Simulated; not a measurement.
# C₂H₇NSi: single points with varied inputs

Aim: run C₂H₇NSi under a spread of inputs, and see what each costs and gives.

Method: the settings change from run to run; program: unnamed code, Gaussian basis.

## (1) The molecule

The structure was relaxed beforehand with PBE0-D4 in a triple-zeta def2 set.

SMILES `C=NC[SiH3]`, 11 atoms, charge 0, spin multiplicity 1.

Atoms are counted from 1 here; the program's logs count them from 0.

Bond lengths: C1–N2 1.259 Å, C1–H5 1.089 Å, C1–H6 1.099 Å, N2–C3 1.436 Å, C3–Si4 1.892 Å, C3–H7 1.095 Å, C3–H8 1.102 Å, Si4–H9 1.487 Å, Si4–H10 1.484 Å, Si4–H11 1.488 Å. Angles: N2–C1–H5 119.2°, N2–C1–H6 123.2°, H5–C1–H6 117.5°, C1–N2–C3 118.6°, N2–C3–Si4 109.6°, N2–C3–H7 109.0°, N2–C3–H8 113.6°, Si4–C3–H7 106.9°, Si4–C3–H8 109.5°, H7–C3–H8 108.0°, C3–Si4–H9 109.5°, C3–Si4–H10 110.5°, C3–Si4–H11 108.9°, H9–Si4–H10 109.4°, H9–Si4–H11 109.1°, H10–Si4–H11 109.4°.

## (2) PBE0-DH/def2-mTZVPP

in.yaml

```yaml
crystal:
  periodic: [false, false, false]
  atoms:
    - {symbol: C, position_ang: [-0.639351, 1.869334, 0.363863]}
    - {symbol: N, position_ang: [-0.998594, 0.713074, 0.017997]}
    - {symbol: C, position_ang: [-0.299048, -0.417007, 0.562558]}
    - {symbol: Si, position_ang: [0.706291, -1.257428, -0.802717]}
    - {symbol: H, position_ang: [-1.145865, 2.733452, -0.063221]}
    - {symbol: H, position_ang: [0.166886, 2.058964, 1.086583]}
    - {symbol: H, position_ang: [-1.029882, -1.151367, 0.917890]}
    - {symbol: H, position_ang: [0.365225, -0.161731, 1.404491]}
    - {symbol: H, position_ang: [1.729596, -0.311269, -1.319907]}
    - {symbol: H, position_ang: [-0.179773, -1.683047, -1.914536]}
    - {symbol: H, position_ang: [1.389914, -2.450075, -0.232401]}
basis:
  gaussian: {orbitals: def2-mTZVPP}
hamiltonian: {xc: {name: PBE0-DH}}
output: {forces: true}
```

On the command line:

```sh
$ dft run in.yaml --threads 2 --pin off --events-out ev --progress --plain --max-ram 4352MiB
```

Standard output (excerpt; [...] marks lines left out):

```text
Functional definition: PBE0-DH
  name "PBE0-DH"
  cite "Brémond & Adamo, J. Chem. Phys. 135, 024106 (2011) doi:10.1063/1.3604569"
  cite "Perdew, Burke & Ernzerhof, Phys. Rev. Lett. 77, 3865 (1996) doi:10.1103/PhysRevLett.77.3865"
[...]
1158 factors; integrals over basis functions are off by at most 1.0e-3 eV
[...]
mean field -11544.96375895 eV, -424.2695926840 hartree, gradient 3.0e-6 eV, S^2 0.000000; 0 other end points of the search recorded, 0 dependent functions left out
8 core orbitals not correlated: weight in the atoms' cores, before any rotation towards them, 1.000 or more for the frozen orbitals, at most 0.000 for the correlated occupied ones
reference -11544.96377895 eV, -424.2695934190 hartree; 12, 12 occupied and 104, 104 virtual orbitals, 1158 factors
second order -19.63217212 eV of doubles, -0.00000000 eV of singles
[...]
Total energy: -11547.41780047 eV, -424.3597770463 hartree
Atom 0 at    -0.639351     1.869334     0.363863 Å, force     0.037299     0.041955     0.037514 eV/Å
Atom 1 at    -0.998594     0.713074     0.017997 Å, force     0.009087     0.104415     0.013803 eV/Å
Atom 2 at    -0.299048    -0.417007     0.562558 Å, force     0.075731    -0.119482     0.106299 eV/Å
Atom 3 at     0.706291    -1.257428    -0.802717 Å, force     0.043774    -0.013810    -0.080153 eV/Å
Atom 4 at    -1.145865     2.733452    -0.063221 Å, force     0.060317    -0.120197     0.051531 eV/Å
Atom 5 at     0.166886     2.058964     1.086583 Å, force    -0.117757    -0.039413    -0.108244 eV/Å
Atom 6 at    -1.029882    -1.151367     0.917890 Å, force     0.056713     0.108683    -0.019776 eV/Å
Atom 7 at     0.365225    -0.161731     1.404491 Å, force    -0.104106    -0.008414    -0.087680 eV/Å
Atom 8 at     1.729596    -0.311269    -1.319907 Å, force    -0.082546    -0.082537     0.039946 eV/Å
Atom 9 at    -0.179773    -1.683047    -1.914536 Å, force     0.076164     0.033315     0.094306 eV/Å
Atom 10 at     1.389914    -2.450075    -0.232401 Å, force    -0.054675     0.095484    -0.047546 eV/Å
Dipole moment:     0.184349     0.101448     0.255371 e Å
```

Run time: 7.5 s. Hardware: 2 threads of Arm Neoverse V1, shared host.

Largest force 0.177 eV/Å, dipole 1.59 D.

## (3) SPW92/def2-mTZVP

This run has density fitting with def2-universal-jkfit, a point charge of 0.50 e beside it, relativity set to none, high accuracy.

in.yaml: that of step 2 with these lines changed.

```diff
@@ -15,4 +15,4 @@
 basis:
-  gaussian: {orbitals: def2-mTZVPP}
-hamiltonian: {xc: {name: PBE0-DH}}
-output: {forces: true}
+  gaussian: {orbitals: def2-mTZVP, fitting: {mean_field: def2-universal-jkfit}, point_charges: [{charge: 0.50, position_ang: [5.395, -0.859, -0.414]}]}
+hamiltonian: {xc: {name: SPW92}, pseudopotentials: {relativity: none}}
+accuracy: high
```

Launched as before.

Standard output:

```text
Functional definition: SPW92
  name "SPW92"
  cite "Dirac, Proc. Camb. Phil. Soc. 26, 376 (1930) doi:10.1017/S0305004100016108"
  cite "Slater, Phys. Rev. 81, 385 (1951) doi:10.1103/PhysRev.81.385"
  cite "Perdew & Wang, Phys. Rev. B 45, 13244 (1992) doi:10.1103/PhysRevB.45.13244"
  exchange = slater_x
  correlation = pw_c
481 factors; integrals over basis functions are off by at most 6.2e-1 eV
mean field evaluation 1: about -11480.3953 eV, gradient 6.6e1 eV
mean field evaluation 2: about -11442.9388 eV, gradient 1.3e2 eV
mean field evaluation 4: about -11490.3589 eV, gradient 1.7e1 eV
mean field evaluation 8: about -11491.0135 eV, gradient 3.0e-1 eV
mean field evaluation 16: about -11491.0138 eV, gradient 2.3e-5 eV
mean field -11491.01377323 eV, -422.2869672773 hartree, gradient 1.1e-8 eV, S^2 0.000000; 0 other end points of the search recorded, 0 dependent functions left out
reference -11491.01377734 eV, -422.2869674282 hartree; 20, 20 occupied and 80, 80 virtual orbitals, 481 factors
Total energy: -11491.01377734 eV, -422.2869674282 hartree
```

Run time: 1.6 s. Hardware: 2 threads of Arm Neoverse V1, shared host.

## (4) RPBE/aug-cc-pVTZ

This run has density fitting with def2-universal-jkfit, a point charge of 1.00 e beside it.

in.yaml: that of step 3 with these lines changed.

```diff
@@ -15,4 +15,4 @@
 basis:
-  gaussian: {orbitals: def2-mTZVP, fitting: {mean_field: def2-universal-jkfit}, point_charges: [{charge: 0.50, position_ang: [5.395, -0.859, -0.414]}]}
-hamiltonian: {xc: {name: SPW92}, pseudopotentials: {relativity: none}}
-accuracy: high
+  gaussian: {orbitals: aug-cc-pVTZ, fitting: {mean_field: def2-universal-jkfit}, point_charges: [{charge: 1.00, position_ang: [4.632, -0.405, 0.097]}]}
+hamiltonian: {xc: {name: RPBE}}
+output: {forces: true}
```

The command is unchanged.

Standard output (excerpt; [...] marks lines left out):

```text
Functional definition: RPBE
  name "RPBE"
  cite "Hammer, Hansen & Nørskov, Phys. Rev. B 59, 7413 (1999) doi:10.1103/PhysRevB.59.7413"
  cite "Perdew, Burke & Ernzerhof, Phys. Rev. Lett. 77, 3865 (1996) doi:10.1103/PhysRevLett.77.3865"
[...]
481 factors; integrals over basis functions are off by at most 1.1e0 eV
[...]
mean field -11556.01930463 eV, -424.6758764938 hartree, gradient 7.2e-6 eV, S^2 0.000000; 1 other end points of the search recorded, 0 dependent functions left out
[...]
reference -11556.01938302 eV, -424.6758793747 hartree; 20, 20 occupied and 329, 329 virtual orbitals, 481 factors
Total energy: -11556.01938302 eV, -424.6758793747 hartree
Atom 0 at    -0.639351     1.869334     0.363863 Å, force     0.116011     0.925246     0.115864 eV/Å
Atom 1 at    -0.998594     0.713074     0.017997 Å, force    -0.491197    -0.635624    -0.508299 eV/Å
Atom 2 at    -0.299048    -0.417007     0.562558 Å, force     0.101705    -0.132788     0.169221 eV/Å
Atom 3 at     0.706291    -1.257428    -0.802717 Å, force    -0.589704    -0.352025    -0.026978 eV/Å
Atom 4 at    -1.145865     2.733452    -0.063221 Å, force    -0.102055     0.210819    -0.060743 eV/Å
Atom 5 at     0.166886     2.058964     1.086583 Å, force     0.216097     0.104566     0.246264 eV/Å
Atom 6 at    -1.029882    -1.151367     0.917890 Å, force    -0.116266    -0.209119     0.081386 eV/Å
Atom 7 at     0.365225    -0.161731     1.404491 Å, force     0.173327     0.055047     0.313989 eV/Å
Atom 8 at     1.729596    -0.311269    -1.319907 Å, force     0.556687     0.307574    -0.097508 eV/Å
Atom 9 at    -0.179773    -1.683047    -1.914536 Å, force     0.044315    -0.031465    -0.233170 eV/Å
Atom 10 at     1.389914    -2.450075    -0.232401 Å, force     0.314454    -0.200008     0.108259 eV/Å
Dipole moment:    -0.324443     0.118746     0.199930 e Å
```

Run time: 8 s. Hardware: 2 threads of Arm Neoverse V1, shared host; peak memory 0.5 GiB.

Largest force 0.951 eV/Å, dipole 1.92 D.

## (5) wPBEh/def2-SVP

Set apart from the defaults: the search for lower states set to off.

in.yaml: that of step 4 with these lines changed.

```diff
@@ -15,4 +15,4 @@
 basis:
-  gaussian: {orbitals: aug-cc-pVTZ, fitting: {mean_field: def2-universal-jkfit}, point_charges: [{charge: 1.00, position_ang: [4.632, -0.405, 0.097]}]}
-hamiltonian: {xc: {name: RPBE}}
-output: {forces: true}
+  gaussian: {orbitals: def2-SVP}
+hamiltonian: {xc: {name: wPBEh}}
+scf: {lower_state_search: off}
```

The command is unchanged.

Standard output (excerpt; [...] marks lines left out):

```text
Functional definition: wPBEh
  name "wPBEh"
  cite "Heyd, Scuseria & Ernzerhof, J. Chem. Phys. 118, 8207 (2003) doi:10.1063/1.1564060"
  cite "Krukau, Vydrov, Izmaylov & Scuseria, J. Chem. Phys. 125, 224106 (2006) doi:10.1063/1.2404663"
  cite "Heyd & Scuseria, J. Chem. Phys. 120, 7274 (2004) doi:10.1063/1.1668634"
  cite "Ernzerhof & Perdew, J. Chem. Phys. 109, 3313 (1998) doi:10.1063/1.476928"
  cite "Perdew, Burke & Ernzerhof, Phys. Rev. Lett. 77, 3865 (1996) doi:10.1103/PhysRevLett.77.3865"
  parent pbe
[...]
1090 factors; their error is unknown
92 factors; integrals over basis functions are off by at most 5.3e-7 eV
[...]
mean field -11542.41996578 eV, -424.1761100090 hartree, gradient 6.2e-6 eV, S^2 0.000000; 0 other end points of the search recorded, 0 dependent functions left out
reference -11542.42000171 eV, -424.1761113294 hartree; 20, 20 occupied and 75, 75 virtual orbitals, 1090 factors
Total energy: -11542.42000171 eV, -424.1761113294 hartree
Checks for a lower state left out: stability, starts, cluster_reference, orbital_swaps, neighbouring_geometries, increment
```

It took 1 s on 2 threads of Arm Neoverse V1, shared host.

## (6) revPBE0/def2-mTZVPP

Options: charge +1, multiplicity 2.

in.yaml: that of step 5 with these lines changed.

```diff
@@ -15,4 +15,5 @@
 basis:
-  gaussian: {orbitals: def2-SVP}
-hamiltonian: {xc: {name: wPBEh}}
-scf: {lower_state_search: off}
+  gaussian: {orbitals: def2-mTZVPP}
+total_charge: 1
+magnetization: {spin_polarized: true, initial_magnetization: 1}
+hamiltonian: {xc: {name: revPBE0}}
```

Launched as before.

Standard output (excerpt; [...] marks lines left out):

```text
Functional definition: revPBE0
  name "revPBE0"
  cite "Zhang & Yang, Phys. Rev. Lett. 80, 890 (1998) doi:10.1103/PhysRevLett.80.890"
  cite "Adamo & Barone, J. Chem. Phys. 110, 6158 (1999) doi:10.1063/1.478522"
  cite "Perdew, Burke & Ernzerhof, Phys. Rev. Lett. 77, 3865 (1996) doi:10.1103/PhysRevLett.77.3865"
[...]
1186 factors; their error is unknown
[...]
mean field -11543.33082806 eV, -424.2095835805 hartree, gradient 1.6e-5 eV, S^2 0.763800; 2 other end points of the search recorded, 0 dependent functions left out
reference -11543.33086500 eV, -424.2095849380 hartree; 20, 19 occupied and 104, 105 virtual orbitals, 1186 factors
Total energy: -11543.33086500 eV, -424.2095849380 hartree
```

Run time: 6 s. Hardware: 2 threads of Arm Neoverse V1, shared host.

⟨S²⟩ 0.764.

## (7) BLYP/def2-SVPD

Set apart from the defaults: density fitting with cc-pVTZ-jkfit, the search for lower states set to off.

in.yaml: that of step 6 with these lines changed.

```diff
@@ -15,5 +15,4 @@
 basis:
-  gaussian: {orbitals: def2-mTZVPP}
-total_charge: 1
-magnetization: {spin_polarized: true, initial_magnetization: 1}
-hamiltonian: {xc: {name: revPBE0}}
+  gaussian: {orbitals: def2-SVPD, fitting: {mean_field: cc-pVTZ-jkfit}}
+hamiltonian: {xc: {name: BLYP}}
+scf: {lower_state_search: off}
```

The command is unchanged.

Standard output (excerpt; [...] marks lines left out):

```text
Functional definition: BLYP
  name "BLYP"
  cite "Becke, Phys. Rev. A 38, 3098 (1988) doi:10.1103/PhysRevA.38.3098"
  cite "Lee, Yang & Parr, Phys. Rev. B 37, 785 (1988) doi:10.1103/PhysRevB.37.785"
[...]
568 factors; integrals over basis functions are off by at most 1.5e-1 eV
[...]
mean field -11547.85840584 eV, -424.3759689952 hartree, gradient 5.0e-6 eV, S^2 0.000000; 0 other end points of the search recorded, 0 dependent functions left out
reference -11547.85877959 eV, -424.3759827300 hartree; 20, 20 occupied and 120, 120 virtual orbitals, 568 factors
Total energy: -11547.85877959 eV, -424.3759827300 hartree
Checks for a lower state left out: stability, starts, cluster_reference, orbital_swaps, neighbouring_geometries, increment
```

Wall time 1 s (2 threads of Arm Neoverse V1, shared host).

## (8) PBE0-DH/def2-TZVP

This run has density fitting with cc-pVTZ-jkfit, a grid of angular degree 47, the search for lower states set to off.

in.yaml: that of step 7 with these lines changed.

```diff
@@ -15,4 +15,5 @@
 basis:
-  gaussian: {orbitals: def2-SVPD, fitting: {mean_field: cc-pVTZ-jkfit}}
-hamiltonian: {xc: {name: BLYP}}
+  gaussian: {orbitals: def2-TZVP, fitting: {mean_field: cc-pVTZ-jkfit}, final_grid: {core_spheres: 20, valence_spheres: 16, degree: 47}}
+hamiltonian: {xc: {name: PBE0-DH}}
 scf: {lower_state_search: off}
+output: {forces: true}
```

The command is unchanged.

Standard output (excerpt; [...] marks lines left out):

```text
Functional definition: PBE0-DH
  name "PBE0-DH"
  cite "Brémond & Adamo, J. Chem. Phys. 135, 024106 (2011) doi:10.1063/1.3604569"
  cite "Perdew, Burke & Ernzerhof, Phys. Rev. Lett. 77, 3865 (1996) doi:10.1103/PhysRevLett.77.3865"
[...]
568 factors; integrals over basis functions are off by at most 5.1e-1 eV
[...]
mean field -11545.26417304 eV, -424.2806326982 hartree, gradient 4.9e-6 eV, S^2 0.000000; 0 other end points of the search recorded, 0 dependent functions left out
8 core orbitals not correlated: weight in the atoms' cores, before any rotation towards them, 1.000 or more for the frozen orbitals, at most 0.000 for the correlated occupied ones
reference -11545.26419555 eV, -424.2806335254 hartree; 12, 12 occupied and 152, 152 virtual orbitals, 568 factors
second order -21.77632623 eV of doubles, -0.00000000 eV of singles
[...]
Atom 2 at    -0.299048    -0.417007     0.562558 Å, force     0.035324    -0.037007     0.027981 eV/Å
Atom 3 at     0.706291    -1.257428    -0.802717 Å, force     0.001233     0.001881    -0.001303 eV/Å
Atom 4 at    -1.145865     2.733452    -0.063221 Å, force     0.061174    -0.112125     0.049507 eV/Å
Atom 5 at     0.166886     2.058964     1.086583 Å, force    -0.105490    -0.034088    -0.092936 eV/Å
Atom 6 at    -1.029882    -1.151367     0.917890 Å, force     0.072969     0.094402    -0.032891 eV/Å
Atom 7 at     0.365225    -0.161731     1.404491 Å, force    -0.085178    -0.013793    -0.095910 eV/Å
Atom 8 at     1.729596    -0.311269    -1.319907 Å, force    -0.066467    -0.062548     0.033151 eV/Å
Atom 9 at    -0.179773    -1.683047    -1.914536 Å, force     0.057979     0.028581     0.075341 eV/Å
Atom 10 at     1.389914    -2.450075    -0.232401 Å, force    -0.043865     0.078044    -0.037592 eV/Å
Dipole moment:     0.164931     0.108958     0.255678 e Å
Checks for a lower state left out: starts, cluster_reference, orbital_swaps, neighbouring_geometries, increment
```

Wall time 16 s (2 threads of Arm Neoverse V1, shared host).

Largest force 0.161 eV/Å, dipole 1.55 D.

## (9) revPBE0/def2-SVPD

Set apart from the defaults: a point charge of 1.00 e beside it, D4 dispersion.

in.yaml: that of step 8 with these lines changed.

```diff
@@ -15,5 +15,3 @@
 basis:
-  gaussian: {orbitals: def2-TZVP, fitting: {mean_field: cc-pVTZ-jkfit}, final_grid: {core_spheres: 20, valence_spheres: 16, degree: 47}}
-hamiltonian: {xc: {name: PBE0-DH}}
-scf: {lower_state_search: off}
-output: {forces: true}
+  gaussian: {orbitals: def2-SVPD, point_charges: [{charge: 1.00, position_ang: [6.405, 0.229, 0.505]}]}
+hamiltonian: {xc: {name: revPBE0}, dispersion: d4}
```

The command is unchanged.

Standard output (excerpt; [...] marks lines left out):

```text
Functional definition: revPBE0
  name "revPBE0"
  cite "Zhang & Yang, Phys. Rev. Lett. 80, 890 (1998) doi:10.1103/PhysRevLett.80.890"
  cite "Adamo & Barone, J. Chem. Phys. 110, 6158 (1999) doi:10.1063/1.478522"
  cite "Perdew, Burke & Ernzerhof, Phys. Rev. Lett. 77, 3865 (1996) doi:10.1103/PhysRevLett.77.3865"
[...]
1206 factors; their error is unknown
[...]
mean field -11546.74577415 eV, -424.3350805346 hartree, gradient 1.2e-5 eV, S^2 0.000000; 0 other end points of the search recorded, 0 dependent functions left out
reference -11546.74581845 eV, -424.3350821626 hartree; 20, 20 occupied and 120, 120 virtual orbitals, 1206 factors
Total energy: -11547.22086451 eV, -424.3525397835 hartree
```

Run time: 2.2 s. Hardware: 2 threads of Arm Neoverse V1, shared host.

## (10) PBE/def2-TZVPP

Options: a point charge of 2.00 e beside it.

in.yaml: that of step 9 with these lines changed.

```diff
@@ -15,3 +15,4 @@
 basis:
-  gaussian: {orbitals: def2-SVPD, point_charges: [{charge: 1.00, position_ang: [6.405, 0.229, 0.505]}]}
-hamiltonian: {xc: {name: revPBE0}, dispersion: d4}
+  gaussian: {orbitals: def2-TZVPP, point_charges: [{charge: 2.00, position_ang: [6.659, 0.311, 0.797]}]}
+hamiltonian: {xc: {name: PBE}}
+output: {forces: true}
```

The command is unchanged.

Standard output (excerpt; [...] marks lines left out):

```text
Functional definition: PBE
  name "PBE"
  cite "Perdew, Burke & Ernzerhof, Phys. Rev. Lett. 77, 3865 (1996) doi:10.1103/PhysRevLett.77.3865"
  parent pbe
[...]
1216 factors; their error is unknown
[...]
mean field -11547.43876414 eV, -424.3605474470 hartree, gradient 1.9e-5 eV, S^2 0.000000; 0 other end points of the search recorded, 0 dependent functions left out
[...]
reference -11547.43880780 eV, -424.3605490517 hartree; 20, 20 occupied and 213, 213 virtual orbitals, 1216 factors
Total energy: -11547.43880780 eV, -424.3605490517 hartree
Atom 0 at    -0.639351     1.869334     0.363863 Å, force    -0.020174     0.578923    -0.033107 eV/Å
Atom 1 at    -0.998594     0.713074     0.017997 Å, force    -0.185658    -0.548652    -0.291587 eV/Å
Atom 2 at    -0.299048    -0.417007     0.562558 Å, force     0.032214    -0.039842    -0.101413 eV/Å
Atom 3 at     0.706291    -1.257428    -0.802717 Å, force    -0.560143    -0.192594    -0.048451 eV/Å
Atom 4 at    -1.145865     2.733452    -0.063221 Å, force    -0.100692     0.190362    -0.048444 eV/Å
Atom 5 at     0.166886     2.058964     1.086583 Å, force     0.236514     0.067699     0.265782 eV/Å
Atom 6 at    -1.029882    -1.151367     0.917890 Å, force    -0.105837    -0.183076     0.069597 eV/Å
Atom 7 at     0.365225    -0.161731     1.404491 Å, force     0.165960     0.082705     0.308472 eV/Å
Atom 8 at     1.729596    -0.311269    -1.319907 Å, force     0.320699     0.186017    -0.048593 eV/Å
Atom 9 at    -0.179773    -1.683047    -1.914536 Å, force     0.049540    -0.005742    -0.114560 eV/Å
Atom 10 at     1.389914    -2.450075    -0.232401 Å, force     0.223269    -0.113107     0.080773 eV/Å
Dipole moment:    -0.204970     0.074999     0.181861 e Å
```

Run time: 3.4 s. Hardware: 2 threads of Arm Neoverse V1, shared host.

Largest force 0.648 eV/Å, dipole 1.36 D.

## (11) All runs side by side

```
              level  charge  multiplicity               geometry  functions  energy (eV)   time
PBE0-DH/def2-mTZVPP       0             1                relaxed        124   -11547.418  7.5 s
   SPW92/def2-mTZVP       0             1  relaxed, point charge        100   -11491.014  1.6 s
   RPBE/aug-cc-pVTZ       0             1  relaxed, point charge        349   -11556.019    8 s
     wPBEh/def2-SVP       0             1                relaxed         95   -11542.420    1 s
revPBE0/def2-mTZVPP       1             2                relaxed        124   -11543.331    6 s
     BLYP/def2-SVPD       0             1                relaxed        140   -11547.859    1 s
  PBE0-DH/def2-TZVP       0             1                relaxed        172   -11547.986   16 s
  revPBE0/def2-SVPD       0             1  relaxed, point charge        140   -11547.221  2.2 s
     PBE/def2-TZVPP       0             1  relaxed, point charge        233   -11547.439  3.4 s
```

## (12) What came out

| quantity | value |
| --- | --- |
| runs | 9 |
| quickest | wPBEh/def2-SVP, 1 s |
| slowest | PBE0-DH/def2-TZVP, 16 s |
| spread of total energies, same state and geometry | 5.6 eV |
| dipole, same state and geometry | 1.55 to 1.59 D |

Run time spans a factor of 16, from wPBEh/def2-SVP to PBE0-DH/def2-TZVP. The jobs differ in tasks and options as well as level. The totals spread over 6 eV; they can't be compared across methods or bases. At the PBE0-D4/def2-TZVP geometry and in the same state, runs without warnings or point charges leave forces up to 0.18 eV/Å (PBE0-DH/def2-mTZVPP).
